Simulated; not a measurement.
# SiS2: structure types compared, part 2 of 4

Which of 2 starting structures gives the lowest energy for SiS2? Each is relaxed alike.

DFT PBE, scalar-relativistic, plane waves, PAW. The steps go on from the part before.

### 3 Relaxing cell and atoms (candidate A)

input.yaml reads:

```yaml
crystal:
  lattice:
    - [-2.71, 2.71, 4.359]
    - [2.71, -2.71, 4.359]
    - [2.71, 2.71, -4.359]
  atoms:
    - { symbol: Si, position: [0.0, 0.0, 0.0] }
    - { symbol: Si, position: [0.75, 0.25, 0.5] }
    - { symbol: S, position: [0.375, 0.3522, 0.4772] }
    - { symbol: S, position: [0.6478, 0.125, 0.0228] }
    - { symbol: S, position: [0.875, 0.8978, 0.5228] }
    - { symbol: S, position: [0.1022, 0.625, 0.9772] }
basis:
  ecutwfc: 420
kpoints:
  mp_grid: { grid: [6, 6, 6] }
hamiltonian:
  xc: pbe
scf:
  occupations: { method: gaussian, width: 0.02 }
output:
  forces: true
  stress: true
  eigenvalues: true
relax:
  adjacent_minimum: "off"
  f_tol: 0.01
  max_steps: 80
  cell: { stress_tol: 0.05 }
```

Launch:

```
$ dft run input.yaml --threads 1 --pin off --max-ram 2560MiB --backend cpu --events-out ev --progress --plain --runs-dir out
```

The log of the run:

```text
Warning: RAYON_NUM_THREADS=1 ignored (pool sized by the plan → 1); use --threads N
Engine: dft, x86_64-unknown-linux-gnu
Pseudopotentials: kind: paw
Pseudopotential: Si, paw, valence charge 4, recommended cutoff 420 eV (normal), Si.paw
Pseudopotential: S, paw, valence charge 6, recommended cutoff 420 eV (normal), S.paw
Functional definition: PBE
  parameter kappa = 0.804
  parameter beta = 0.06672455060314922
  exchange = pbe_x(kappa = kappa, mu = beta*pi^2/3)
  correlation = pbe_c(beta = beta)
Crystal: 6 atoms, lattice volume = 128.052 Å³
Basis set: ecut = 420 eV, 2495 PW (Γ), exchange–correlation on 80×80×80 points (8 copies of the dense FFT grid, shifted against one another)
Bands: 22, of which v1, the nominal top of the filled ones, is band 16 counted from 1 (15 counted from 0)
Symmetry: 8 space group operations
Space group: I-42d (ITA 122), of the structure as read, at distance tolerance 5.0e-5 Å
k-points: 30 of 216 (time reversal used)
Non-local potential: Si, projectors of the file, l = 0: 2, l = 1: 2, l = 2: 2
Non-local potential: S, projectors of the file, l = 0: 2, l = 1: 2, l = 2: 2
PAW form: soft (Blöchl's): semilocal exchange-correlation on the pseudo side does not see the compensation charge
PAW one-centre angular grid: Si, 110 points (default); XC on 64 Gauss nodes
PAW one-centre angular grid: S, 110 points (default); XC on 64 Gauss nodes
Initial density: superposition of atomic densities (neutral atoms: chi_scale 0, normalization atom), corrected by the library's trained network
Initial wavefunctions: pseudopotential atomic-orbital guess
Functional: x = pbe(κ = 0.804, μ = 0.2195149727645171), c = pbe(β = 0.06672455060314922)
SCF iter   1: F=—  HF=-4883.561963 eV  |F-HF|=—  |Δ(HF+E_count)|=         —  Δρ=1.20e-3  dr2=9.91e-4  ethr=1.77e-3  ⟨swp⟩=8.2  Hψ=4289  notcnv=0  defer=2
preconditioner: auto → none  [insulator: Δε(μ)=2.962 eV  Ē_g=10.106 eV  σ=0.020 eV  W_gap=1.00  n_scr=14 (ndim 8)  ℏωp=18.6 eV  f_vac=0.000  D(μ)=0.00/eV (n_scr^D=0)  ε∞_Penn≈4.4]
SCF iter   2: F=—  HF=-4883.559326 eV  |F-HF|=—  |Δ(HF+E_count)|=   2.64e-3  Δρ=6.45e-4  dr2=3.24e-4  ethr=3.10e-6  ⟨swp⟩=2.4  Hψ=1505  notcnv=0  defer=41
SCF iter   3: F=—  HF=-4883.559723 eV  |F-HF|=—  |Δ(HF+E_count)|=   3.97e-4  Δρ=2.19e-4  dr2=4.41e-5  ethr=1.01e-6  ⟨swp⟩=2.0  Hψ=959  notcnv=0  defer=41
SCF iter   4: F=—  HF=-4883.559818 eV  |F-HF|=—  |Δ(HF+E_count)|=   9.54e-5  Δρ=6.23e-5  dr2=3.98e-6  ethr=1.38e-7  ⟨swp⟩=2.1  Hψ=932  notcnv=0  defer=41
iter 5 did not close the SCF: its close was put off for the readings that it lacked (scf_convergence_deferred on its scf_iter line)
SCF iter   5: F=-4883.559824 eV  HF=-4883.559824 eV  |F-HF|=8.06e-8  |Δ(HF+E_count)|=   5.69e-6  Δρ=1.04e-5  dr2=9.08e-8  ethr=1.24e-8  ⟨swp⟩=2.0  Hψ=966  notcnv=0  defer=41
SCF iter   6: F=-4883.559824 eV  HF=-4883.559824 eV  |F-HF|=5.49e-10  |Δ(HF+E_count)|=   1.16e-7  Δρ=1.03e-6  dr2=1.31e-9  ethr=2.84e-10  ⟨swp⟩=7.6  Hψ=3214  notcnv=0
SCF 1 converged in 6 iterations: F = -4883.559824 eV  dr2 = 1.31e-9
relax step   1: F+E_penalty+E_count = -4883.55982426 eV  Δ(F+E_penalty+E_count) = +0.000e0 eV  max|allowed force component| = 2.291e-1 eV/Å  Δτ_max = 0.0000 Å  P = +3.414 GPa  Ω = 128.052 Å³  (6 SCF iters, dr2 threshold 1.00e-7 eV, accepted)
Crystal: 6 atoms, lattice volume = 139.874 Å³
Basis set: ecut = 420 eV, 2711 PW (Γ), exchange–correlation on 80×80×80 points (8 copies of the dense FFT grid, shifted against one another)
Initial density: handed on by an earlier stage of this run
Initial wavefunctions: those handed on with the density
iter 1 solved again at ethr=1.72e-4 eV; its pass at ethr=3.10e-3 eV (dr2=5.49e-2 eV) is discarded
SCF iter   1: F=—  HF=-4883.643553 eV  |F-HF|=—  |Δ(HF+E_count)|=         —  Δρ=6.91e-3  dr2=5.37e-2  ethr=1.72e-4  ⟨swp⟩=1.9  Hψ=4330  notcnv=0
preconditioner: auto → Resta (q_TF=auto, 2.134 Å⁻¹)  ε∞=4.2  [insulator: Δε(μ)=3.301 eV  Ē_g=9.923 eV  σ=0.020 eV  W_gap=1.00  n_scr=22 (ndim 8)  ℏωp=17.8 eV  f_vac=0.005  D(μ)=0.00/eV (n_scr^D=0)  ε∞_Penn≈4.2]
SCF iter   2: F=—  HF=-4883.633245 eV  |F-HF|=—  |Δ(HF+E_count)|=   1.03e-2  Δρ=3.68e-3  dr2=1.55e-2  ethr=1.68e-4  ⟨swp⟩=1.0  Hψ=660  notcnv=0
SCF iter   3: F=—  HF=-4883.631253 eV  |F-HF|=—  |Δ(HF+E_count)|=   1.99e-3  Δρ=4.43e-4  dr2=3.12e-4  ethr=4.85e-5  ⟨swp⟩=3.1  Hψ=1322  notcnv=0
SCF iter   4: F=—  HF=-4883.631526 eV  |F-HF|=—  |Δ(HF+E_count)|=   2.74e-4  Δρ=1.40e-4  dr2=3.85e-5  ethr=9.74e-7  ⟨swp⟩=2.0  Hψ=978  notcnv=0
SCF iter   5: F=—  HF=-4883.631568 eV  |F-HF|=—  |Δ(HF+E_count)|=   4.18e-5  Δρ=3.42e-5  dr2=2.17e-6  ethr=1.20e-7  ⟨swp⟩=2.0  Hψ=1018  notcnv=0
SCF iter   6: F=-4883.631573 eV  HF=-4883.631573 eV  |F-HF|=2.23e-7  |Δ(HF+E_count)|=   5.07e-6  Δρ=7.65e-6  dr2=7.92e-8  ethr=1.87e-9  ⟨swp⟩=7.2  Hψ=3229  notcnv=0
SCF 2 converged in 6 iterations: F = -4883.631573 eV  dr2 = 7.92e-8
relax step   2: F+E_penalty+E_count = -4883.63157343 eV  Δ(F+E_penalty+E_count) = -7.175e-2 eV  max|allowed force component| = 1.666e-1 eV/Å  Δτ_max = 0.0817 Å  P = +0.442 GPa  Ω = 139.874 Å³  energy of the carried Pulay correction = -7.262e-4 eV  (6 SCF iters, dr2 threshold 6.00e-7 eV, accepted)
Crystal: 6 atoms, lattice volume = 138.766 Å³
Basis set: ecut = 420 eV, 2695 PW (Γ), exchange–correlation on 80×80×80 points (8 copies of the dense FFT grid, shifted against one another)
iter 1 solved again at ethr=2.92e-6 eV; its pass at ethr=3.10e-3 eV (dr2=9.35e-4 eV) is discarded
SCF iter   1: F=—  HF=-4883.640939 eV  |F-HF|=—  |Δ(HF+E_count)|=         —  Δρ=1.22e-3  dr2=1.27e-3  ethr=2.92e-6  ⟨swp⟩=3.1  Hψ=4492  notcnv=0
preconditioner: auto → Resta (q_TF=auto, 2.136 Å⁻¹)  ε∞=4.2  [insulator: Δε(μ)=3.262 eV  Ē_g=9.912 eV  σ=0.020 eV  W_gap=1.00  n_scr=22 (ndim 8)  ℏωp=17.8 eV  f_vac=0.000  D(μ)=0.00/eV (n_scr^D=0)  ε∞_Penn≈4.2]
SCF iter   2: F=—  HF=-4883.640811 eV  |F-HF|=—  |Δ(HF+E_count)|=   1.28e-4  Δρ=6.77e-4  dr2=4.04e-4  ethr=2.92e-6  ⟨swp⟩=1.0  Hψ=660  notcnv=0
SCF iter   3: F=—  HF=-4883.640779 eV  |F-HF|=—  |Δ(HF+E_count)|=   3.16e-5  Δρ=5.86e-5  dr2=3.81e-6  ethr=1.26e-6  ⟨swp⟩=2.0  Hψ=1139  notcnv=0
SCF iter   4: F=-4883.640783 eV  HF=-4883.640782 eV  |F-HF|=1.97e-7  |Δ(HF+E_count)|=   3.35e-6  Δρ=1.55e-5  dr2=4.91e-7  ethr=1.87e-9  ⟨swp⟩=7.0  Hψ=3322  notcnv=0
SCF 3 converged in 4 iterations: F = -4883.640783 eV  dr2 = 4.91e-7
relax step   3: F+E_penalty+E_count = -4883.64078263 eV  Δ(F+E_penalty+E_count) = -9.209e-3 eV  max|allowed force component| = 3.649e-2 eV/Å  Δτ_max = 0.0163 Å  P = +0.116 GPa  Ω = 138.766 Å³  energy of the carried Pulay correction = -6.608e-4 eV  (4 SCF iters, dr2 threshold 6.00e-7 eV, accepted)
Crystal: 6 atoms, lattice volume = 138.663 Å³
Basis set: ecut = 420 eV, 2687 PW (Γ), exchange–correlation on 80×80×80 points (8 copies of the dense FFT grid, shifted against one another)
iter 1 solved again at ethr=7.58e-7 eV; its pass at ethr=3.10e-3 eV (dr2=2.42e-4 eV) is discarded
SCF iter   1: F=—  HF=-4883.642730 eV  |F-HF|=—  |Δ(HF+E_count)|=         —  Δρ=6.01e-4  dr2=3.79e-4  ethr=7.58e-7  ⟨swp⟩=3.0  Hψ=4513  notcnv=0
preconditioner: auto → Resta (q_TF=auto, 2.137 Å⁻¹)  ε∞=4.2  [insulator: Δε(μ)=3.258 eV  Ē_g=9.896 eV  σ=0.020 eV  W_gap=1.00  n_scr=22 (ndim 8)  ℏωp=17.8 eV  f_vac=0.000  D(μ)=0.00/eV (n_scr^D=0)  ε∞_Penn≈4.2]
SCF iter   2: F=—  HF=-4883.642710 eV  |F-HF|=—  |Δ(HF+E_count)|=   2.02e-5  Δρ=3.42e-4  dr2=1.29e-4  ethr=7.58e-7  ⟨swp⟩=1.0  Hψ=660  notcnv=0
SCF iter   3: F=—  HF=-4883.642703 eV  |F-HF|=—  |Δ(HF+E_count)|=   6.82e-6  Δρ=4.16e-5  dr2=1.95e-6  ethr=4.04e-7  ⟨swp⟩=2.0  Hψ=1140  notcnv=0
SCF iter   4: F=—  HF=-4883.642704 eV  |F-HF|=—  |Δ(HF+E_count)|=   1.62e-6  Δρ=1.35e-5  dr2=2.64e-7  ethr=5.57e-10  ⟨swp⟩=7.0  Hψ=3233  notcnv=0
SCF iter   5: F=-4883.642705 eV  HF=-4883.642705 eV  |F-HF|=1.87e-8  |Δ(HF+E_count)|=   4.03e-7  Δρ=2.71e-6  dr2=1.10e-8  ethr=5.57e-10  ⟨swp⟩=4.7  Hψ=2549  notcnv=0
SCF 4 converged in 5 iterations: F = -4883.642705 eV  dr2 = 1.10e-8
relax step   4: F+E_penalty+E_count = -4883.64270479 eV  Δ(F+E_penalty+E_count) = -1.922e-3 eV  max|allowed force component| = 1.771e-2 eV/Å  Δτ_max = 0.0019 Å  P = -0.051 GPa  Ω = 138.663 Å³  energy of the carried Pulay correction = -6.548e-4 eV  (5 SCF iters, dr2 threshold 1.78e-7 eV, accepted)
Crystal: 6 atoms, lattice volume = 139.093 Å³
Basis set: ecut = 420 eV, 2735 PW (Γ), exchange–correlation on 80×80×80 points (8 copies of the dense FFT grid, shifted against one another)
iter 1 solved again at ethr=1.14e-6 eV; its pass at ethr=3.10e-3 eV (dr2=3.64e-4 eV) is discarded
SCF iter   1: F=—  HF=-4883.643379 eV  |F-HF|=—  |Δ(HF+E_count)|=         —  Δρ=7.14e-4  dr2=4.62e-4  ethr=1.14e-6  ⟨swp⟩=3.0  Hψ=4493  notcnv=0
preconditioner: auto → Resta (q_TF=auto, 2.136 Å⁻¹)  ε∞=4.2  [insulator: Δε(μ)=3.286 eV  Ē_g=9.899 eV  σ=0.020 eV  W_gap=1.00  n_scr=22 (ndim 8)  ℏωp=17.8 eV  f_vac=0.001  D(μ)=0.00/eV (n_scr^D=0)  ε∞_Penn≈4.2]
SCF iter   2: F=—  HF=-4883.643355 eV  |F-HF|=—  |Δ(HF+E_count)|=   2.46e-5  Δρ=3.86e-4  dr2=1.29e-4  ethr=1.14e-6  ⟨swp⟩=1.0  Hψ=660  notcnv=0
SCF iter   3: F=—  HF=-4883.643367 eV  |F-HF|=—  |Δ(HF+E_count)|=   1.25e-5  Δρ=5.08e-5  dr2=3.29e-6  ethr=4.03e-7  ⟨swp⟩=2.0  Hψ=1138  notcnv=0
SCF iter   4: F=—  HF=-4883.643361 eV  |F-HF|=—  |Δ(HF+E_count)|=   6.08e-6  Δρ=1.45e-5  dr2=2.99e-7  ethr=1.03e-8  ⟨swp⟩=2.2  Hψ=1014  notcnv=0
SCF iter   5: F=-4883.643361 eV  HF=-4883.643361 eV  |F-HF|=1.86e-8  |Δ(HF+E_count)|=   4.71e-7  Δρ=2.33e-6  dr2=7.08e-9  ethr=1.45e-10  ⟨swp⟩=6.2  Hψ=3144  notcnv=0
SCF 5 converged in 5 iterations: F = -4883.643361 eV  dr2 = 7.08e-9
relax step   5: F+E_penalty+E_count = -4883.64336148 eV  Δ(F+E_penalty+E_count) = -6.567e-4 eV  max|allowed force component| = 2.275e-3 eV/Å  Δτ_max = 0.0084 Å  P = +0.011 GPa  Ω = 139.093 Å³  energy of the carried Pulay correction = -6.802e-4 eV  (5 SCF iters, dr2 threshold 4.65e-8 eV, accepted)
Initial wavefunctions: pseudopotential atomic-orbital guess (no wavefunctions were taken with the density)
iter 1 solved again at ethr=7.51e-7 eV; its pass at ethr=3.10e-3 eV (dr2=2.40e-4 eV) is discarded
SCF iter   1: F=—  HF=-4883.644662 eV  |F-HF|=—  |Δ(HF+E_count)|=         —  Δρ=5.10e-5  dr2=3.50e-7  ethr=7.51e-7  ⟨swp⟩=3.1  Hψ=5976  notcnv=0
eigensolver tolerance schedule: the retry pair's looser diagonalisation over-reported the residual by 684.90 of it (diagonalisation noise at 0.20 of the residual, at the tolerance the schedule requests for it); recorded, not acted on — ethr = c·dr2/N_el stays at c = 1.0e-1
preconditioner: auto → Resta (q_TF=auto, 2.136 Å⁻¹)  ε∞=4.2  [insulator: Δε(μ)=3.288 eV  Ē_g=9.901 eV  σ=0.020 eV  W_gap=1.00  n_scr=22 (ndim 8)  ℏωp=17.8 eV  f_vac=0.001  D(μ)=0.00/eV (n_scr^D=0)  ε∞_Penn≈4.2]
SCF iter   2: F=—  HF=-4883.644656 eV  |F-HF|=—  |Δ(HF+E_count)|=   5.48e-6  Δρ=2.69e-5  dr2=9.42e-8  ethr=1.09e-9  ⟨swp⟩=2.1  Hψ=1144  notcnv=0
SCF iter   3: F=—  HF=-4883.644658 eV  |F-HF|=—  |Δ(HF+E_count)|=   1.81e-6  Δρ=8.43e-7  dr2=7.30e-10  ethr=2.94e-10  ⟨swp⟩=2.0  Hψ=1140  notcnv=0
SCF iter   4: F=—  HF=-4883.644658 eV  |F-HF|=—  |Δ(HF+E_count)|=   1.26e-9  Δρ=2.28e-7  dr2=1.00e-10  ethr=1.00e-12  ⟨swp⟩=6.1  Hψ=2858  notcnv=0
SCF iter   5: F=-4883.644658 eV  HF=-4883.644658 eV  |F-HF|=3.09e-11  |Δ(HF+E_count)|=  1.15e-10  Δρ=9.30e-8  dr2=1.82e-11  ethr=1.00e-12  ⟨swp⟩=4.9  Hψ=2362  notcnv=0
SCF 6 converged in 5 iterations: F = -4883.644658 eV  dr2 = 1.82e-11
relax step   6: F+E_penalty+E_count = -4883.64465818 eV  Δ(F+E_penalty+E_count) = -1.297e-3 eV  max|allowed force component| = 2.013e-3 eV/Å  Δτ_max = 0.0000 Å  P = +0.026 GPa  Ω = 139.093 Å³  stress off target by 3.91e-2 GPa  SCF on the basis re-selected at this cell (its energy is not comparable with the rows above)  (5 SCF iters)
basis re-selected at this cell: Δ(F+E_penalty+E_count) = -1.297e-3 eV, ΔP = +0.015 GPa vs the last step (what re-selecting the basis moved, of the pressure what is left beyond the Pulay correction that the steps carried, after the strain that the cell walked since its last selection, with what the two solves' SCF thresholds leave and, on support functions, any second-order correction that the steps lacked; it is no measure of the basis error at this ecutwfc). This SCF's stress stands 3.91e-2 GPa from its target on what of the cell is left free (relax.cell.stress_tol is 5.00e-2 GPa) and its largest allowed force component is 2.01e-3 eV/Å (relax.f_tol is 1.00e-2 eV/Å): within both
SCF converged after 5 iterations
Free energy (F): -4883.644658 eV
Harris-Foulkes:  -4883.644658 eV  (|F-HF|=3.09e-11)
Internal energy: -4883.644658 eV  (E = F + TS)
E sigma→0 (E₀):  -4883.644658 eV
Fermi energy:    4.794410 eV
--- Per-component energies (eV) ---
  E_band       = -64.025457
  E_kinetic    = 510.534718
  E_local      = -735.175343  (includes V_loc(G=0)·N_el)
  E_nonlocal   = 163.565483
  E_hartree    = 232.577428
  E_xc         = -498.940537
  E_vxc        = -443.304482  (∫ρ·V_xc dr)
  E_paw        = -3426.669121  (= ΣΔE_a)
  E_vpaw       = -24.800738  (= ΣTr[D̂ρ^β])
  E_aug_tail   = 0.000018  (compensation charges beyond the density's cutoff)
  E_ewald      = -1129.537304
  E_smearing   = -0.000000  (= −TS)
  E_closure    = 0.000000  (closes the sum)
  Σ components = -4883.644658   (vs F -4883.644658, Δ=0.00e0)
--- Forces (eV/Å), atoms counted from 1 ---
  atom   1  Si    -0.00000000     0.00000000     0.00000000
  atom   2  Si    -0.00000000    -0.00000000     0.00000000
  atom   3  S      0.00201342     0.00000000     0.00000000
  atom   4  S     -0.00000000    -0.00201342    -0.00000000
  atom   5  S     -0.00201342     0.00000000     0.00000000
  atom   6  S     -0.00000000     0.00201342     0.00000000
  max |Σ_I F_I| component: 7.16e-17 eV/Å
--- Stress (GPa, compression-positive) ---
        0.039144       0.000000       0.000000
        0.000000       0.039144      -0.000000
        0.000000      -0.000000       0.000320
  P = ⅓ Tr σ = 0.0262 GPa (0.262 kbar)
--- Band table (eV; the first three rows and the last of 30) ---
  k-point 0: bands = ["-10.8513", "-8.6088", "-8.6088", "-8.1414", "-5.1637", "-1.6019", "-1.6019", "-0.8296", "-0.7392", "0.0742", "1.6022", "1.8942", "1.8942", "2.6466", "2.6466", "2.9935", "6.4385", "7.1356", "7.5887", "8.6689", "8.6689", "9.3589"]
  k-point 1: bands = ["-10.7237", "-8.8175", "-8.6363", "-8.2198", "-4.9244", "-2.1417", "-1.4364", "-0.6126", "-0.2074", "-0.0151", "1.7580", "1.8171", "1.9751", "2.3716", "2.5637", "2.7660", "6.7198", "7.4063", "7.8073", "8.4874", "8.7756", "9.4418"]
  k-point 2: bands = ["-10.3654", "-9.2914", "-8.6657", "-8.4210", "-4.3420", "-2.8772", "-0.9934", "-0.4455", "-0.1404", "0.5158", "1.1616", "1.7805", "2.3434", "2.3564", "2.6197", "2.7558", "6.9935", "7.1446", "7.8103", "8.2499", "8.8016", "8.9163"]
  k-point 29: bands = ["-9.8166", "-9.8166", "-8.7033", "-8.7033", "-3.3241", "-3.3241", "-0.8101", "-0.8101", "1.0861", "1.0861", "1.2855", "1.2855", "1.3475", "1.3475", "3.0198", "3.0198", "6.6454", "6.6454", "6.8778", "6.8778", "9.0111", "9.0111"]
--- Relaxed structure (5 steps of the walk, 5 accepted, 1 SCFs on fresh bases) ---
  F+E_penalty+E_count = -4883.64465818 eV   max|allowed force component| = 2.013e-3 eV/Å   (the final SCF, on the basis selected at the relaxed cell)
  cell:  # Å, volume = 139.0932 Å³
    - [-2.823062279143981, 2.823062279143981, 4.363199195828089]
    - [2.823062279143981, -2.823062279143981, 4.363199195828089]
    - [2.823062279143981, 2.823062279143981, -4.363199195828089]
  atoms:
    - { symbol: Si, position: [3.3339550199431247e-19, 1.133544706780661e-19, 4.467499726723786e-19] }
    - { symbol: Si, position: [0.75, 0.25000000000000006, 0.5] }
    - { symbol: S, position: [0.375, 0.33892826295602435, 0.46392826295602435] }
    - { symbol: S, position: [0.6610717370439756, 0.125, 0.03607173704397565] }
    - { symbol: S, position: [0.875, 0.9110717370439758, 0.5360717370439757] }
    - { symbol: S, position: [0.08892826295602438, 0.6250000000000002, 0.9639282629560244] }
```

Run time: 24 s. Hardware: 1 thread of Intel Xeon 6975P-C (Granite Rapids), shared host; peak memory 0.42 GiB.

Relaxation path:

```
step  energy from step 1 (eV/cell)  largest force component (eV/Å)  pressure (GPa)  volume (Å³)
   1                        0.0000                          0.2291            3.41       128.05
   2                       -0.0717                          0.1666            0.44       139.87
   3                       -0.0810                          0.0365            0.12       138.77
   4                       -0.0829                          0.0177           -0.05       138.66
   5                       -0.0835                          0.0023            0.01       139.09
   6                       -0.0848                          0.0020            0.03       139.09
```

Step 1 is the start. Step 6 repeats the geometry before it on a plane-wave basis chosen anew for that cell, so its energy need not be comparable with the rows above.

Lengths and angles in the start's conventional setting:

|  | before | after | change |
| --- | --- | --- | --- |
| a (Å) | 5.420 | 5.646 | +4.2 % |
| b (Å) | 5.420 | 5.646 | +4.2 % |
| c (Å) | 8.718 | 8.726 | +0.1 % |
| volume (Å³/atom) | 21.34 | 23.18 | +8.6 % |
| shortest distance (Å) | 2.131 | 2.154 | +1.1 % |
| space group (0.01 Å) | I-42d | I-42d | same |

The run keeps the 8 symmetry operations of the start, so it could not have lowered the symmetry.

### 4 Relaxation repeated from the new cell (candidate A)

input.yaml reads:

```yaml
crystal:
  lattice:
    - [-2.8230622791, 2.8230622791, 4.3631991958]
    - [2.8230622791, -2.8230622791, 4.3631991958]
    - [2.8230622791, 2.8230622791, -4.3631991958]
  atoms:
    - { symbol: Si, position: [0.0, 0.0, 0.0] }
    - { symbol: Si, position: [0.75, 0.25, 0.5] }
    - { symbol: S, position: [0.375, 0.338928263, 0.463928263] }
    - { symbol: S, position: [0.661071737, 0.125, 0.036071737] }
    - { symbol: S, position: [0.875, 0.911071737, 0.536071737] }
    - { symbol: S, position: [0.088928263, 0.625, 0.963928263] }
basis:
  ecutwfc: 420
kpoints:
  mp_grid: { grid: [6, 6, 6] }
hamiltonian:
  xc: pbe
scf:
  occupations: { method: gaussian, width: 0.02 }
output:
  forces: true
  stress: true
  eigenvalues: true
relax:
  adjacent_minimum: "off"
  f_tol: 0.01
  max_steps: 80
  cell: { stress_tol: 0.05 }
```

Launch:

```
$ dft run input.yaml --threads 1 --pin off --max-ram 2560MiB --backend cpu --events-out ev --progress --plain --runs-dir out
```

The log of the run (excerpt; [...] marks lines left out):

```text
Warning: RAYON_NUM_THREADS=1 ignored (pool sized by the plan → 1); use --threads N
[...]
Pseudopotentials: kind: paw
Pseudopotential: Si, paw, valence charge 4, recommended cutoff 420 eV (normal), Si.paw
Pseudopotential: S, paw, valence charge 6, recommended cutoff 420 eV (normal), S.paw
Functional definition: PBE
[...]
Crystal: 6 atoms, lattice volume = 139.093 Å³
[...]
  cell:  # Å, volume = 139.0932 Å³
    - [-2.8230622791, 2.8230622791, 4.3631991958]
    - [2.8230622791, -2.8230622791, 4.3631991958]
    - [2.8230622791, 2.8230622791, -4.3631991958]
  atoms:
    - { symbol: Si, position: [0.0, 0.0, 0.0] }
    - { symbol: Si, position: [0.75, 0.25, 0.5] }
    - { symbol: S, position: [0.375, 0.338928263, 0.463928263] }
    - { symbol: S, position: [0.661071737, 0.125, 0.03607173699999999] }
    - { symbol: S, position: [0.875, 0.911071737, 0.5360717370000001] }
    - { symbol: S, position: [0.08892826300000004, 0.625, 0.963928263] }
```

It took 8.7 s on 1 thread of Intel Xeon 6975P-C (Granite Rapids), shared host; peak memory 0.43 GiB.

Step by step:

```csv
step,E - E(step 1) (eV/cell),largest force component (eV/Å),pressure (GPa),volume (Å³)
1,0.0000,0.0020,0.03,139.09
2,0.0000,0.0020,0.03,139.09
```

Step 1 is the start. Step 2 repeats the geometry before it on a plane-wave basis chosen anew for that cell, so its energy need not be comparable with the rows above.

Lengths and angles in the start's conventional setting:

|  | before | after | change |
| --- | --- | --- | --- |
| a (Å) | 5.646 | 5.646 | 0.0 % |
| b (Å) | 5.646 | 5.646 | 0.0 % |
| c (Å) | 8.726 | 8.726 | 0.0 % |
| volume (Å³/atom) | 23.18 | 23.18 | 0.0 % |
| shortest distance (Å) | 2.154 | 2.154 | 0.0 % |
| space group (0.01 Å) | I-42d | I-42d | same |

Forces and stress were held to the start's 8 operations: a distortion of lower symmetry was not tested.

### 5 Variant: mixing.algorithm anderson, mixing.beta 0.3, preconditioner kerker

Edit input.yaml of step 4 so:

```diff
@@ -20,10 +20,6 @@
   occupations: { method: gaussian, width: 0.02 }
+  mixing: { algorithm: anderson, beta: 0.3, preconditioner: kerker }
 output:
   forces: true
+  eigenvalues: true
   stress: true
-  eigenvalues: true
-relax:
-  adjacent_minimum: "off"
-  f_tol: 0.01
-  max_steps: 80
-  cell: { stress_tol: 0.05 }
```

Launch:

```
$ dft run input.yaml --threads 1 --pin off --max-ram 2560MiB --backend cpu --events-out ev --progress --plain --runs-dir out
```

The log of the run (excerpt; [...] marks lines left out):

```text
Warning: RAYON_NUM_THREADS=1 ignored (pool sized by the plan → 1); use --threads N
[...]
Pseudopotentials: kind: paw
Pseudopotential: Si, paw, valence charge 4, recommended cutoff 420 eV (normal), Si.paw
Pseudopotential: S, paw, valence charge 6, recommended cutoff 420 eV (normal), S.paw
Functional definition: PBE
[...]
Crystal: 6 atoms, lattice volume = 139.093 Å³
[...]
--- Stress (GPa, compression-positive) ---
        0.039242       0.000000       0.000000
       -0.000000       0.039242      -0.000000
        0.000000      -0.000000       0.000398
  P = ⅓ Tr σ = 0.0263 GPa (0.263 kbar)
--- Band table (eV; the first three rows and the last of 30) ---
  k-point 0: bands = ["-10.8513", "-8.6088", "-8.6088", "-8.1414", "-5.1637", "-1.6019", "-1.6019", "-0.8295", "-0.7392", "0.0742", "1.6022", "1.8942", "1.8942", "2.6467", "2.6467", "2.9935", "6.4385", "7.1356", "7.5888", "8.6690", "8.6690"]
[...]
```

It took 3.9 s on 1 thread of Intel Xeon 6975P-C (Granite Rapids), shared host; peak memory 0.4 GiB.

```csv
run,ending,energy change,pressure (GPa),gap (eV),force (eV/Å),cycles,time
step 4,converged,0,0.0,3.29,0.00,-,8.7 s
variant,converged,0.0 meV/atom,0.0,3.29,0.00,8,3.9 s
```

Same state: the changed mixing leaves the energy within 0.5 meV/atom.

(Continued in part 3 of 4.)
